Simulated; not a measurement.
This run on RbCeTe2 needs a look.

File input.yaml:

```yaml
crystal:
  lattice:
    - [2.3259, 1.3428589911, 8.4453333333]
    - [-2.3259, 1.3428589911, 8.4453333333]
    - [0.0, -2.6857179822, 8.4453333333]
  atoms:
    - { symbol: Ce, position: [0.0, 0.0, 0.0], spin: 2.0 }
    - { symbol: Te, position: [0.73604, 0.73604, 0.73604] }
    - { symbol: Te, position: [0.26396, 0.26396, 0.26396] }
    - { symbol: Rb, position: [0.5, 0.5, 0.5] }
hamiltonian:
  xc: pbe
  pseudopotentials: { kind: paw }
kpoints:
  mp_grid: { grid: [4, 4, 4] }
scf:
  occupations: { method: fermi_dirac, width: 0.05 }
  max_iter: 75
output:
  forces: true
  stress: true
  eigenvalues: true
```

Potentials or basis: built-in PAW.

Launch:

```bash
$ dft run input.yaml --threads 2 --pin off --max-ram 5632MiB --backend cpu --events-out ev --progress --plain --runs-dir out
```

Output:

```text
Error: inconsistent input (magnetization.spin_polarized): false but per-atom `spin:`, `per_species`, `initial_magnetization`, `magnetic_field`, or `spin_locking` is set
```

Question: How did it end, and where is the flaw?

Answer: The input was rejected before any iteration. The input holds a flaw that was put in on purpose: a moment without spin polarisation (magnetization = left out; crystal.atoms[0].spin = 2).

Time and hardware: the run behind this (4 atoms in its input) lasted 0.03 s of wall time on 2 threads of Intel Xeon 6975P-C (Granite Rapids). The host was shared, and the program was a development build.
